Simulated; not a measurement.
# LaCr2Si2C (P4/mmm): melt, quench and glass, part 3 of 4

Aim: pack the atoms of LaCr2Si2C (P4/mmm) at random at 1.08 times the crystal's volume, melt them at 2400 K, quench, and relax to a glass.

DFT PBEsol, scalar-relativistic, plane waves, PAW. The steps go on from the part before.

## (12) Positions and forces

Extended XYZ, with forces in eV/Å:

```xyz
18
Lattice="6.499 0.000 0.000 0.000 6.499 0.000 0.000 0.000 6.499" Properties=species:S:1:pos:R:3:forces:R:3 pbc="T T T" time_fs=80.0 T=1763 dE=-1.0281
C     4.889    4.963    1.579   -0.750    0.704    3.364
C     0.767    2.402    0.401   -0.521   -0.224   -0.474
C     5.224    0.267    5.299    1.541   -0.375    0.815
Cr    3.171    4.620    2.380   -0.250   -0.269    1.169
Cr    1.798    4.200    0.117    0.375   -0.081   -2.187
Cr    0.465    5.533    1.828   -0.638    2.549    3.441
Cr    0.385    0.453    6.629   -0.871    3.276   -0.625
Cr    5.809    5.138    0.008   -0.492   -1.408   -3.687
Cr    5.317    5.931    3.582    0.876    0.086   -0.262
La    3.081    0.932    2.819   -0.114   -0.560    0.948
La    2.929    0.965    6.423    1.030   -1.760   -1.379
La    5.862    2.635    4.609   -0.265    0.723    2.032
Si    4.122    3.478    0.637    0.059    0.799   -0.159
Si    6.442    1.232    2.436    0.234   -0.213   -2.975
Si    2.577    3.062    4.616   -0.662    1.009   -1.130
Si    0.994    3.511    2.022   -0.152   -4.102    2.763
Si    0.973    5.286    4.630    0.770    0.040   -1.452
Si    3.709    5.031    5.098   -0.172   -0.193   -0.201
18
Lattice="6.499 0.000 0.000 0.000 6.499 0.000 0.000 0.000 6.499" Properties=species:S:1:pos:R:3:forces:R:3 pbc="T T T" time_fs=160.0 T=1263 dE=-1.0424
C     4.846    5.276    1.700    0.082   -1.495   -0.050
C     1.108    2.474    0.279   -0.690   -0.219   -0.875
C     5.480    0.360    5.527    0.749    1.585    1.227
Cr    3.023    4.606    2.330    1.525   -0.574   -1.096
Cr    2.157    4.022   -0.034   -1.096   -0.038    0.916
Cr    0.403    5.628    2.094   -1.409   -0.023   -0.256
Cr    0.621    0.473    6.780    0.168    0.187   -0.688
Cr    5.727    5.299   -0.148   -1.021   -2.007    0.959
Cr    5.316    6.045    3.899    0.841   -0.242   -2.464
La    3.198    0.479    2.587   -1.114    2.850    1.196
La    2.950    0.772    6.171    2.224    0.423   -1.349
La    5.917    2.646    4.609    0.899    1.451    3.039
Si    4.768    3.196    1.144   -0.353    1.781   -0.094
Si    6.233    1.356    2.398   -0.032   -2.417   -2.157
Si    2.584    3.201    3.982   -2.072   -3.985    0.746
Si    0.770    3.315    2.024    1.520    1.339   -0.872
Si    1.318    5.496    4.352   -1.201   -0.132    0.725
Si    3.661    4.823    4.756    0.981    1.515    1.093
18
Lattice="6.499 0.000 0.000 0.000 6.499 0.000 0.000 0.000 6.499" Properties=species:S:1:pos:R:3:forces:R:3 pbc="T T T" time_fs=240.0 T=1482 dE=-2.2745
C     5.219    5.017    1.836   -2.848   -0.402    0.384
C     1.030    2.470   -0.145    0.118   -0.936    1.253
C     5.702    0.090    5.423    0.013    0.362   -0.691
Cr    3.411    4.376    2.100   -0.674    0.205    1.069
Cr    1.523    4.260   -0.046    2.586   -0.812   -2.458
Cr    0.455    5.429    2.040    1.987    1.665   -0.999
Cr    0.527    0.379    6.580    0.525    0.592   -0.094
Cr    5.531    4.996   -0.105   -0.620    0.740   -0.532
Cr    5.534    5.857    3.675   -2.470    0.793    0.519
La    3.271    0.550    2.712   -0.424    0.368   -0.276
La    3.238    0.660    6.252    0.468   -0.168   -0.571
La    5.940    2.465    4.573    0.376   -0.043   -0.453
Si    4.867    3.105    1.108   -0.244   -0.498   -0.399
Si    6.193    1.443    1.881    0.995   -1.775    0.764
Si    2.387    2.807    4.256    0.207    0.526    0.246
Si    1.149    3.330    1.847    0.447   -2.236    2.306
Si    1.076    5.157    4.405    0.458    0.051   -0.320
Si    3.802    4.444    4.805   -0.900    1.567    0.253
18
Lattice="6.499 0.000 0.000 0.000 6.499 0.000 0.000 0.000 6.499" Properties=species:S:1:pos:R:3:forces:R:3 pbc="T T T" time_fs=320.0 T=1028 dE=-3.9162
C     5.077    5.325    1.721   -0.863   -0.566   -1.123
C     1.143    2.005    0.302   -0.133    1.298   -0.163
C     6.046    0.000    5.069    1.030   -0.908    1.652
Cr    3.449    4.467    2.261   -0.895   -0.847    0.319
Cr    1.678    3.975   -0.094    1.046    0.028   -0.586
Cr    0.541    5.390    1.728   -0.023    1.123    0.840
Cr    0.872    0.171    6.483   -1.713   -0.793   -0.854
Cr    5.393    5.058   -0.170    0.884    0.998   -0.646
Cr    5.280    6.058    3.450   -0.230    0.043    1.145
La    3.276    0.710    2.715   -0.719    0.821   -1.149
La    3.397    0.789    6.153    0.551   -0.156   -0.097
La    5.870    2.338    4.645    1.554    1.832    0.773
Si    5.127    3.330    1.259    0.339   -0.359   -0.201
Si    6.354    1.412    1.941    0.893   -1.939   -1.136
Si    2.429    3.102    4.197   -1.248   -1.036    0.483
Si    1.290    3.273    2.117    0.201   -0.547   -0.053
Si    1.069    5.333    4.207   -0.256    0.021    0.504
Si    3.884    4.618    4.671   -0.418    0.989    0.293
18
Lattice="6.499 0.000 0.000 0.000 6.499 0.000 0.000 0.000 6.499" Properties=species:S:1:pos:R:3:forces:R:3 pbc="T T T" time_fs=400.0 T=806 dE=-3.7145
C     4.639    5.321    1.508    0.293    0.739   -0.515
C     1.446    2.038    0.216   -1.127   -0.686    0.615
C     6.301   -0.059    5.431   -0.552    1.538   -1.754
Cr    3.086    4.557    2.247    0.690   -0.814    0.286
Cr    1.938    3.745   -0.110   -0.095    1.631   -0.756
Cr    0.196    5.450    1.979    1.188   -0.025   -0.538
Cr    1.085   -0.060    6.759   -1.615    0.314    0.407
Cr    5.562    5.002   -0.308   -0.658   -1.026    0.858
Cr    5.531    6.130    3.606   -1.156   -0.485    0.500
La    3.180    0.723    2.606    0.261    1.193   -0.361
La    3.419    0.723    6.071    1.302    0.069   -0.347
La    5.791    2.412    4.798    2.201    0.071    0.522
Si    5.264    3.516    1.494   -0.557   -1.066   -0.060
Si    6.390    1.356    1.894   -0.228   -0.858    0.169
Si    2.375    3.007    4.199   -0.620   -0.592   -0.267
Si    1.224    3.299    2.020   -0.668   -0.872    0.641
Si    1.169    5.305    4.363    0.364    0.052    0.073
Si    3.744    4.730    4.544    0.975    0.818    0.526
18
Lattice="6.499 0.000 0.000 0.000 6.499 0.000 0.000 0.000 6.499" Properties=species:S:1:pos:R:3:forces:R:3 pbc="T T T" time_fs=480.0 T=485 dE=-4.5624
C     4.759    5.314    1.659    1.367    0.112   -0.899
C     1.273    1.940    0.340    0.095   -0.110   -0.159
C     6.194   -0.025    5.238    0.359   -0.536    0.925
Cr    3.251    4.445    2.118   -1.526   -1.579    0.392
Cr    1.943    3.966   -0.036    0.636    0.278    0.103
Cr    0.297    5.273    1.841    0.383    0.023    0.427
Cr    0.984   -0.101    6.606   -1.427   -0.223   -0.596
Cr    5.347    5.057   -0.245    0.248   -0.251    0.556
Cr    5.467    6.021    3.618   -1.323   -0.430   -1.354
La    3.063    0.809    2.658    1.303   -0.176   -2.046
La    3.436    0.837    5.962   -0.007   -0.270    1.029
La    5.991    2.413    4.894    1.303   -0.466   -0.064
Si    5.111    3.198    1.219   -0.140    0.874    0.447
Si    6.171    1.088    1.881   -0.034   -0.333   -0.227
Si    2.306    3.006    4.224   -0.382    0.653   -0.299
Si    1.094    2.958    1.955    0.100    1.833    0.474
Si    1.223    5.348    4.254   -0.288   -0.086    0.013
Si    3.861    4.638    4.384   -0.668    0.686    1.280
```

## (13) Relaxing the quenched cell, volume free

Contents of input.yaml:

```yaml
crystal:
  lattice:
    - [6.499008152, 0.0, 0.0]
    - [0.0, 6.499008152, 0.0]
    - [0.0, 0.0, 6.499008152]
  atoms:
    - { symbol: C, position: [0.7321907898, 0.8176619038, 0.2553125197] }
    - { symbol: C, position: [0.1959064958, 0.2984954575, 0.0522585295] }
    - { symbol: C, position: [0.9530992221, 0.9961694252, 0.8059213495] }
    - { symbol: Cr, position: [0.5002584546, 0.6840239657, 0.3259077727] }
    - { symbol: Cr, position: [0.2989093513, 0.610272504, 0.9944728552] }
    - { symbol: Cr, position: [0.0456773408, 0.8113835546, 0.2832725922] }
    - { symbol: Cr, position: [0.1514500969, 0.9844361883, 0.0165327091] }
    - { symbol: Cr, position: [0.8227523651, 0.7780994365, 0.9623226711] }
    - { symbol: Cr, position: [0.8412133019, 0.9264771704, 0.5567674477] }
    - { symbol: La, position: [0.4713082653, 0.1244898321, 0.4089262813] }
    - { symbol: La, position: [0.528740846, 0.1288120003, 0.9173033789] }
    - { symbol: La, position: [0.9217741378, 0.3712699209, 0.7531093122] }
    - { symbol: Si, position: [0.7864774104, 0.4920401174, 0.1875476506] }
    - { symbol: Si, position: [0.9495370971, 0.1674587608, 0.2893587387] }
    - { symbol: Si, position: [0.3547995405, 0.4625826788, 0.6499362248] }
    - { symbol: Si, position: [0.1683273762, 0.4551482182, 0.3008660924] }
    - { symbol: Si, position: [0.1882057026, 0.8229556038, 0.6546196729] }
    - { symbol: Si, position: [0.5940614668, 0.7136356706, 0.6745829315] }
basis:
  ecutwfc: 420
kpoints:
  mp_grid: { grid: [1, 1, 1] }
hamiltonian:
  xc: pbesol
scf:
  occupations: { method: gaussian, width: 0.05 }
output:
  forces: true
  stress: true
  eigenvalues: true
relax:
  adjacent_minimum: "off"
  f_tol: 0.05
  max_steps: 45
  cell: { stress_tol: 0.3, fix: [shape] }
```

The run is started by

```console
> dft run input.yaml --threads 8 --pin off --max-ram 14336MiB --backend cpu --events-out ev --progress --plain --runs-dir out
```

The log of the run, cut to the lines that bear on the results:

```text
Warning: RAYON_NUM_THREADS=8 ignored (pool sized by the plan → 8); use --threads N
[...]
Pseudopotentials: kind: paw
Pseudopotential: C, paw, valence charge 4, recommended cutoff 420 eV (normal), C.paw
Pseudopotential: Cr, paw, valence charge 14, recommended cutoff 420 eV (normal), Cr.paw
Pseudopotential: La, paw, valence charge 11, recommended cutoff 420 eV (normal), La.paw
Pseudopotential: Si, paw, valence charge 4, recommended cutoff 420 eV (normal), Si.paw
[...]
relax step   6: F+E_penalty+E_count = -43048.38592803 eV  Δ(F+E_penalty+E_count) = -7.188e-2 eV  max|allowed force component| = 2.859e-1 eV/Å  Δτ_max = 0.1000 Å  P = +0.104 GPa  Ω = 273.930 Å³  energy of the carried Pulay correction = +3.267e-4 eV  fix = [alpha, beta, gamma, b/a, c/a]  [...]
relax step   7: F+E_penalty+E_count = -43048.41354542 eV  Δ(F+E_penalty+E_count) = -2.762e-2 eV  max|allowed force component| = 2.838e-1 eV/Å  Δτ_max = 0.1099 Å  P = +0.082 GPa  Ω = 274.796 Å³  energy of the carried Pulay correction = -1.702e-4 eV  fix = [alpha, beta, gamma, b/a, c/a]  [...]
```

## (14) More of the same log: the quenched cell relaxed, volume free

Output, continued:

```text
relax step   8: F+E_penalty+E_count = -43048.43792230 eV  Δ(F+E_penalty+E_count) = -2.438e-2 eV  max|allowed force component| = 1.066e-1 eV/Å  Δτ_max = 0.0492 Å  P = -0.241 GPa  Ω = 275.399 Å³  energy of the carried Pulay correction = -5.148e-4 eV  fix = [alpha, beta, gamma, b/a, c/a]  reactions: b/a -0.737, c/a -2.475 GPa; alpha -0.832, beta -0.725, gamma -1.637 GPa/rad  (6 SCF iters, dr2 threshold 1.80e-6 eV, accepted)
relax step   9: F+E_penalty+E_count = -43048.44469098 eV  Δ(F+E_penalty+E_count) = -6.769e-3 eV  max|allowed force component| = 1.087e-1 eV/Å  Δτ_max = 0.0313 Å  P = +0.087 GPa  Ω = 274.514 Å³  energy of the carried Pulay correction = -8.354e-6 eV  fix = [alpha, beta, gamma, b/a, c/a]  reactions: b/a -0.797, c/a -2.374 GPa; alpha -0.926, beta -0.735, gamma -1.569 GPa/rad  (6 SCF iters, dr2 threshold 7.10e-7 eV, accepted)
relax step  10: F+E_penalty+E_count = -43048.41316886 eV  Δ(F+E_penalty+E_count) = +3.152e-2 eV  max|allowed force component| = 4.411e-1 eV/Å  Δτ_max = 0.0850 Å  P = +0.057 GPa  Ω = 275.280 Å³  energy of the carried Pulay correction = -4.472e-4 eV  fix = [alpha, beta, gamma, b/a, c/a]  (7 SCF iters, dr2 threshold 7.39e-7 eV, rejected (line search))
relax step  11: F+E_penalty+E_count = -43048.45142892 eV  Δ(F+E_penalty+E_count) = -6.738e-3 eV  max|allowed force component| = 5.189e-2 eV/Å  Δτ_max = 0.0355 Å  P = +0.067 GPa  Ω = 274.949 Å³  energy of the carried Pulay correction = -2.576e-4 eV  fix = [alpha, beta, gamma, b/a, c/a]  reactions: b/a -0.737, c/a -2.414 GPa; alpha -0.766, beta -0.641, gamma -1.525 GPa/rad  (9 SCF iters, accepted)
relax step  12: F+E_penalty+E_count = -43048.45250161 eV  Δ(F+E_penalty+E_count) = -1.073e-3 eV  max|allowed force component| = 4.799e-2 eV/Å  Δτ_max = 0.0111 Å  P = -0.009 GPa  Ω = 275.091 Å³  energy of the carried Pulay correction = -3.390e-4 eV  fix = [alpha, beta, gamma, b/a, c/a]  reactions: b/a -0.654, c/a -2.479 GPa; alpha -0.779, beta -0.624, gamma -1.508 GPa/rad  (6 SCF iters, dr2 threshold 1.68e-7 eV, accepted)
Initial wavefunctions: pseudopotential atomic-orbital guess (no wavefunctions were taken with the density)
iter 1 solved again at ethr=7.81e-6 eV; its pass at ethr=3.10e-3 eV (dr2=1.20e-2 eV) is discarded
SCF iter   1: F=—  HF=-43048.454638 eV  |F-HF|=—  |Δ(HF+E_count)|=         —  Δρ=6.32e-5  dr2=1.72e-6  ethr=7.81e-6  ⟨swp⟩=3.0  Hψ=610  notcnv=0
eigensolver tolerance schedule: the retry pair's looser diagonalisation over-reported the residual by 6967.80 of it (diagonalisation noise at an unbounded share of the residual, at the tolerance the schedule requests for it); recorded, not acted on — ethr = c·dr2/N_el stays at c = 1.0e-1
preconditioner: auto → Resta (q_TF=auto, 2.474 Å⁻¹)  ε∞=9.9  [insulator: Δε(μ)=0.320 eV  Ē_g=7.477 eV  σ=0.050 eV  W_gap=0.50  n_scr=80 (ndim 8)  ℏωp=22.3 eV  f_vac=0.000  D(μ)=22.57/eV (n_scr^D=250)  ε∞_Penn≈9.9]
SCF iter   2: F=—  HF=-43048.454657 eV  |F-HF|=—  |Δ(HF+E_count)|=   1.92e-5  Δρ=3.63e-5  dr2=1.27e-6  ethr=1.12e-9  ⟨swp⟩=3.0  Hψ=249  notcnv=0
SCF iter   3: F=—  HF=-43048.454658 eV  |F-HF|=—  |Δ(HF+E_count)|=   6.74e-7  Δρ=1.82e-5  dr2=1.62e-7  ethr=8.32e-10  ⟨swp⟩=1.0  Hψ=95  notcnv=0
iter 4 did not close the SCF: its close was put off for the readings that it lacked (scf_convergence_deferred on its scf_iter line)
SCF iter   4: F=-43048.454658 eV  HF=-43048.454658 eV  |F-HF|=1.40e-9  |Δ(HF+E_count)|=   3.20e-7  Δρ=2.17e-6  dr2=5.95e-9  ethr=1.06e-10  ⟨swp⟩=2.0  Hψ=132  notcnv=0
iter 5 did not close the SCF: its close was put off for the readings that it lacked (scf_convergence_deferred on its scf_iter line)
SCF iter   5: F=-43048.454658 eV  HF=-43048.454658 eV  |F-HF|=2.52e-9  |Δ(HF+E_count)|=   2.55e-9  Δρ=8.61e-7  dr2=2.85e-9  ethr=3.89e-12  ⟨swp⟩=2.0  Hψ=172  notcnv=0
SCF iter   6: F=-43048.454658 eV  HF=-43048.454658 eV  |F-HF|=2.18e-10  |Δ(HF+E_count)|=  1.96e-10  Δρ=2.50e-7  dr2=2.44e-10  ethr=1.86e-12  ⟨swp⟩=8.0  Hψ=312  notcnv=0
SCF 13 converged in 6 iterations: F = -43048.454658 eV  dr2 = 2.44e-10
relax step  13: F+E_penalty+E_count = -43048.45465803 eV  Δ(F+E_penalty+E_count) = -2.156e-3 eV  max|allowed force component| = 4.809e-2 eV/Å  Δτ_max = 0.0000 Å  P = -0.005 GPa  Ω = 275.091 Å³  fix = [alpha, beta, gamma, b/a, c/a]  reactions: b/a -0.657, c/a -2.479 GPa; alpha -0.779, beta -0.626, gamma -1.509 GPa/rad  stress off target by 4.64e-3 GPa on what of the cell is left free  SCF on the basis re-selected at this cell (its energy is not comparable with the rows above)  (6 SCF iters)
basis re-selected at this cell: Δ(F+E_penalty+E_count) = -2.156e-3 eV, ΔP = +0.005 GPa vs the last step (what re-selecting the basis moved, of the pressure what is left beyond the Pulay correction that the steps carried, after the strain that the cell walked since its last selection, with what the two solves' SCF thresholds leave and, on support functions, any second-order correction that the steps lacked; it is no measure of the basis error at this ecutwfc). This SCF's stress stands 4.64e-3 GPa from its target on what of the cell is left free (relax.cell.stress_tol is 3.00e-1 GPa) and its largest allowed force component is 4.81e-2 eV/Å (relax.f_tol is 5.00e-2 eV/Å): within both
SCF converged after 6 iterations
Free energy (F): -43048.454658 eV
Harris-Foulkes:  -43048.454658 eV  (|F-HF|=2.18e-10)
Internal energy: -43048.426449 eV  (E = F + TS)
E sigma→0 (E₀):  -43048.440553 eV
Entropy (-TS):   -0.028209 eV (-1.567 meV/atom)
Fermi energy:    13.152799 eV
--- Per-component energies (eV) ---
  E_band       = -1189.710107
  E_kinetic    = 3172.810999
  E_local      = -14663.315452  (includes V_loc(G=0)·N_el)
  E_nonlocal   = 1015.007908
  E_hartree    = 6470.927674
  E_xc         = -1732.198828
  E_vxc        = -1984.954163  (∫ρ·V_xc dr)
  E_paw        = -26272.887279  (= ΣΔE_a)
  E_vpaw       = -1671.115372  (= ΣTr[D̂ρ^β])
  E_aug_tail   = 0.002200  (compensation charges beyond the density's cutoff)
  E_ewald      = -11040.494861
  E_core_change = 1.721191  (= ΣΔE_core)
  E_smearing   = -0.028209  (= −TS)
  E_closure    = -0.000000  (closes the sum)
  Σ components = -43048.454658   (vs F -43048.454658, Δ=0.00e0)
--- Forces (eV/Å), atoms counted from 1 ---
  atom   1  C      0.00093657    -0.01780810     0.00290157
  atom   2  C      0.00162985    -0.01110976     0.00175132
  atom   3  C     -0.02285932     0.02128546     0.02280212
  atom   4  Cr     0.00228868     0.01038778    -0.00447004
  atom   5  Cr    -0.02873583     0.01964212    -0.01881353
  atom   6  Cr    -0.02691594    -0.02381047     0.04666623
  atom   7  Cr     0.04808911     0.00154758    -0.03090192
  atom   8  Cr     0.00400594     0.00591448    -0.03635703
  atom   9  Cr     0.01592382     0.00535048    -0.00515379
  atom  10  La     0.00317157    -0.01354362    -0.01654673
  atom  11  La     0.01598193     0.00011311     0.03769342
  atom  12  La    -0.00415205     0.01762334     0.02712215
  atom  13  Si    -0.00743768     0.00454890    -0.00659088
  atom  14  Si    -0.00864078    -0.00363863    -0.01532557
  atom  15  Si     0.01265163     0.00728242    -0.00364042
  atom  16  Si     0.00479864     0.00535007     0.00191532
  atom  17  Si    -0.01767998    -0.01664404     0.00023928
  atom  18  Si     0.00694477    -0.01249483    -0.00329289
  max |Σ_I F_I| component: 3.69e-6 eV/Å
--- Stress (GPa, compression-positive) ---
        3.130811       1.509010       0.625546
        1.509010      -0.661330       0.778799
        0.625546       0.778799      -2.483390
  P = ⅓ Tr σ = -0.0046 GPa (-0.046 kbar)
--- Band table (eV) ---
  k-point 0: bands = ["-58.2773", "-58.2170", "-58.1823", "-58.0478", "-57.9834", "-57.9067", "-30.1519", "-30.0282", "-29.9134", "-29.8767", "-29.8493", "-29.7760", "-29.7495", "-29.6986", "-29.6100", "-29.5979", "-29.5796", "-29.4724", "-29.4294", "-29.3674", "-29.3147", "-29.3037", "-29.2267", "-29.1327", "-19.1829", "-18.9567", "-18.6709", "-4.2661", "-3.6667", "-3.2453", "-3.0042", "-2.8893", "-2.7999", "-2.6241", "-2.3915", "-1.4276", "0.1127", "1.2189", "1.7182", "2.9042", "4.7532", "5.2527", "5.5261", "6.0232", "6.8734", "7.7221", "8.0956", "8.2818", "8.4466", "8.5394", "8.8438", "9.1623", "9.2592", "9.5305", "9.6031", "9.9209", "10.1992", "10.3544", "10.5722", "10.6237", "10.8768", "11.0118", "11.1632", "11.2167", "11.4048", "11.5044", "11.6814", "11.7983", "11.8279", "12.0208", "12.2565", "12.2822", "12.4839", "12.7240", "12.7637", "12.8328", "13.1528", "13.3554", "13.5364", "13.5658", "13.6521", "13.8772", "13.9986", "14.0761", "14.3150", "14.4436", "14.5840", "14.6668", "14.7617", "14.9609", "15.0022", "15.1077", "15.1768", "15.2362", "15.3007"]
--- Relaxed structure (12 steps of the walk, 10 accepted, 1 SCFs on fresh bases) ---
  F+E_penalty+E_count = -43048.45465803 eV   max|allowed force component| = 4.809e-2 eV/Å   (the final SCF, on the basis selected at the relaxed cell)
  cell:  # Å, volume = 275.0912 Å³
    - [6.503676113133623, -1.501152970091096e-111, 2.4896019886684914e-112]
    - [-1.501152970091096e-111, 6.503676113133623, -1.0110512500553431e-112]
    - [2.4896019886684914e-112, -1.0110512500553431e-112, 6.503676113133623]
  atoms:
    - { symbol: C, position: [0.7468080998810189, 0.8025410161439631, 0.27084474938896946] }
    - { symbol: C, position: [0.18126415268119397, 0.2783687157768154, 0.0676226321974999] }
    - { symbol: C, position: [0.9416267876499258, 0.9652773023784915, 0.8094346245812964] }
    - { symbol: Cr, position: [0.4962398720877667, 0.6730215647158179, 0.3198392542395554] }
    - { symbol: Cr, position: [0.31566135676199786, 0.6412043786746523, 0.9882016730614588] }
    - { symbol: Cr, position: [0.043448011864294256, 0.8094231194662898, 0.29314853501990296] }
    - { symbol: Cr, position: [0.13747371496565053, 0.9704030742252122, 0.015035099920811769] }
    - { symbol: Cr, position: [0.792552392525627, 0.7626789046562384, 0.9787631696307295] }
    - { symbol: Cr, position: [0.8099523405059541, 0.8952239191176782, 0.5656693187132954] }
    - { symbol: La, position: [0.5116994987437155, 0.13239024757144793, 0.35623993407349175] }
    - { symbol: La, position: [0.5321622491735782, 0.1530699000644927, 0.9087639576544573] }
    - { symbol: La, position: [0.962067278423827, 0.35277923749863316, 0.7481559837512203] }
    - { symbol: Si, position: [0.7987492310929853, 0.49117749109763437, 0.20551050763294484] }
    - { symbol: Si, position: [0.9782652152103829, 0.17253143062796747, 0.29454181521780093] }
    - { symbol: Si, position: [0.36061746585593474, 0.46994136911265993, 0.6177713532979062] }
    - { symbol: Si, position: [0.17898790984860494, 0.477480185414663, 0.2893670937425873] }
    - { symbol: Si, position: [0.171331570797105, 0.8555434519667166, 0.6443999721521428] }
    - { symbol: Si, position: [0.5457821129304369, 0.7423571003906245, 0.7157090557239276] }
```

It took 14 s on 8 threads of Arm Neoverse V2, shared host; peak memory 0.45 GiB.

Step by step:

| step | energy from step 1 (eV/cell) | largest force component (eV/Å) | pressure (GPa) | volume (Å³) |
| --- | --- | --- | --- | --- |
| 1 | 0.0000 | 2.1083 | -0.30 | 274.50 |
| 2 | -0.9238 | 1.1853 | -0.54 | 274.31 |
| 3 | -1.3886 | 0.8432 | 0.62 | 271.54 |
| 4x | -1.3697 | 1.0599 | -0.66 | 276.79 |
| 5 | -1.6983 | 0.2993 | 0.10 | 272.99 |
| 6 | -1.7702 | 0.2859 | 0.10 | 273.93 |
| 7 | -1.7978 | 0.2838 | 0.08 | 274.80 |
| 8 | -1.8221 | 0.1066 | -0.24 | 275.40 |
| 9 | -1.8289 | 0.1087 | 0.09 | 274.51 |
| 10x | -1.7974 | 0.4411 | 0.06 | 275.28 |
| 11 | -1.8357 | 0.0519 | 0.07 | 274.95 |
| 12 | -1.8367 | 0.0480 | -0.01 | 275.09 |
| 13 | -1.8389 | 0.0481 | 0.00 | 275.09 |

Step 1 is the start. Step 13 repeats the geometry before on a plane-wave basis chosen anew for that cell, so the energy can jump there without any move; the table keeps such jumps. 2 steps were tried and not accepted (marked x).

| input's cell | before | after | change |
| --- | --- | --- | --- |
| a (Å) | 6.499 | 6.504 | +0.1 % |
| b (Å) | 6.499 | 6.504 | +0.1 % |
| c (Å) | 6.499 | 6.504 | +0.1 % |
| volume (Å³/atom) | 15.25 | 15.28 | +0.2 % |

Largest move: Si18, 0.45 Å, apart from the change of the cell.

[end of part 3 of 4]
